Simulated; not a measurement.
# BN (P6_3mc): calculation of the elastic constants in Python

What are the elastic constants of BN (P6_3mc), and is the cell stable? A script is to give a calculation of the elastic constants; the system is BN (P6_3mc).

The COD entry's cell or inner coordinates are ideal or old and differ from later refinements, so a difference from it is no clean test against experiment.

Computed with the Python package of the program. Level of theory: DFT PBE, plane waves, PAW.

### 1 Starting point

Symmetry: P6_3mc, No. 186, hexagonal system. Conventional cell: a = 2.536 Å, b = 2.536 Å, c = 4.199 Å, α = 90.00°, β = 90.00°, γ = 120.00°. B (site symmetry 3m) is surrounded by 4 N at 1.56 to 1.57 Å. N (site symmetry 3m) is surrounded by 4 B at 1.56 to 1.57 Å.

No structure file is read: the coordinates are typed or built in the script.

### 2 The code

elastic.py

```python
import argparse

import dft as az
import numpy as np

parser = argparse.ArgumentParser(description="Elastic constants of BN.")
parser.add_argument("--tolerance", type=float, default=1e-10, help="SCF tolerance (eV)")
parser.add_argument("--kgrid", type=int, nargs=3, default=[12, 12, 6], help="k-point sampling")
args = parser.parse_args()


def main() -> None:
    vectors = np.array([
        [2.536, 0.0, 0.0],
        [-1.268, 2.19624, 0.0],
        [0.0, 0.0, 4.199],
    ])
    structure = (
        az.Lattice.of(vectors)
        .atom("B", [2 / 3, 1 / 3, 0.0])
        .atom("B", [1 / 3, 2 / 3, 0.5])
        .atom("N", [2 / 3, 1 / 3, 0.375])
        .atom("N", [1 / 3, 2 / 3, 0.875])
    )

    model = (
        structure.calculation()
        .scf(tolerance=args.tolerance)
        .occupations(az.OccupationsMethod.FIXED)
        .basis(18 * az.Ha)
        .kpoints(*args.kgrid)
    )
    res = model.elastic("relaxed-ion", amplitude=0.005).run(threads=1, pin="off")
    elastic = res.elastic

    print("C_ij (GPa), Voigt order xx yy zz yz xz xy")
    for row in elastic.c_gpa:
        print(" ".join(f"{value:8.1f}" for value in row))
    print("smallest eigenvalue of C:", round(elastic.stability.min_eigenvalue_gpa, 1), "GPa; tensor positive definite:", elastic.stability.min_eigenvalue_gpa > 0)
    if elastic.stability.min_eigenvalue_gpa > 0:
        m = elastic.moduli
        anisotropy = 5 * m.g_voigt_gpa / m.g_reuss_gpa + m.k_voigt_gpa / m.k_reuss_gpa - 6
        print(f"Voigt K {m.k_voigt_gpa:.1f} G {m.g_voigt_gpa:.1f}; Reuss K {m.k_reuss_gpa:.1f} G {m.g_reuss_gpa:.1f}; universal anisotropy index {anisotropy:.3f}")
        S = np.linalg.inv(elastic.c_gpa)
        print("Young modulus along x, y, z (GPa):", np.round(1 / np.diag(S)[:3], 1))
        print("linear compressibility along x, y, z (1/TPa):", np.round(1000 * S[:3, :3].sum(axis=1), 2))


if __name__ == "__main__":
    main()
```

### 3 The calls as engine input

The package turns the script's settings into the engine's input:

```yaml
crystal:
  lattice:
    - [2.536, 0.0, 0.0]
    - [-1.268, 2.19624, 0.0]
    - [0.0, 0.0, 4.199]
  atoms:
    - { symbol: B, position: [0.6666666666666666, 0.3333333333333333, 0.0] }
    - { symbol: B, position: [0.3333333333333333, 0.6666666666666666, 0.5] }
    - { symbol: "N", position: [0.6666666666666666, 0.3333333333333333, 0.375] }
    - { symbol: "N", position: [0.3333333333333333, 0.6666666666666666, 0.875] }
basis:
  ecutwfc: 489.804952427784
kpoints:
  mp_grid:
    grid: [12, 12, 6]
scf:
  convergence:
    dr2_threshold: 1.0e-10
  occupations:
    method: fixed
elastic:
  mode: relaxed_ion
  amplitude: 0.005
```

### 4 The run

Started as:

```bash
$ python elastic.py
```

The program printed:

```text
C_ij (GPa), Voigt order xx yy zz yz xz xy
   976.1    151.6     71.0     -0.0      0.0      0.0
   151.6    976.1     71.0     -0.0      0.0      0.0
    69.9     69.9   1070.8     -0.0      0.0      0.0
     0.0     -0.0      0.0    339.3      0.0      0.0
     0.0     -0.0      0.0     -0.0    339.3      0.0
     0.0      0.0      0.0     -0.0      0.0    412.2
smallest eigenvalue of C: 339.3 GPa; tensor positive definite: True
Voigt K 400.9 G 400.2; Reuss K 400.9 G 392.0; universal anisotropy index 0.104
Young modulus along x, y, z (GPa): [ 949.2  949.2 1062. ]
linear compressibility along x, y, z (1/TPa): [0.83 0.83 0.82]
```

It took 98 s on 1 thread of Intel Xeon 6975P-C (Granite Rapids), shared host; peak memory 0.49 GiB.

### 5 The run's own record

The report of the run holds:

| item | value |
| --- | --- |
| SCF cycles in all | 230 |
| k-points solved | 76 |
| plane waves | 573 |
| bands | 12 |
| valence electrons | 16 |
| free energy (eV) | -1084.48381 |
| Fermi level (eV) | 11.507 |
| lowest empty less highest filled level on the mesh, by band count (eV) | 5.179 |
| pressure (GPa; positive when compressed) | 7.99 |

### 6 Elastic constants

C in GPa, Voigt order xx yy zz yz xz xy:

```
 976.1  151.6   71.0    0.0    0.0    0.0
 151.6  976.1   71.0    0.0    0.0    0.0
  69.9   69.9 1070.8    0.0    0.0    0.0
   0.0    0.0    0.0  339.3    0.0    0.0
   0.0    0.0    0.0    0.0  339.3    0.0
   0.0    0.0    0.0    0.0    0.0  412.2
```

Its eigenvalues (GPa): 339.3, 339.3, 412.2, 824.4, 995.6, 1202.8.

### 7 Summary of results

```
             quantity                              value
          free energy  -1084.4838 eV (-271.1210 eV/atom)
  bulk modulus (Hill)                          400.9 GPa
 shear modulus (Hill)                          396.1 GPa
least eigenvalue of C                          339.3 GPa
```

What this shows: All eigenvalues of C are positive, so the cell resists every small strain. The ratio K/G is 1.01, on the brittle side of Pugh's 1.75. The unstrained cell carries a stress of up to 8.4 GPa, so these aren't the constants at zero pressure. What to keep in mind:
- A positive definite tensor excludes instabilities under uniform strain alone; phonons elsewhere in the zone can still be imaginary.
- Of the deposited cell: the entry's cell lengths or inner coordinates differ somewhat from later room-temperature determinations.
- The cell stands under an uneven stress, so these stress-strain coefficients aren't symmetric, and eigenvalues smaller than that stress decide nothing.
- No functional is typed, so the default, PBE, holds.
- The constants belong to the cell that was strained; where it wasn't relaxed first it may be under stress.
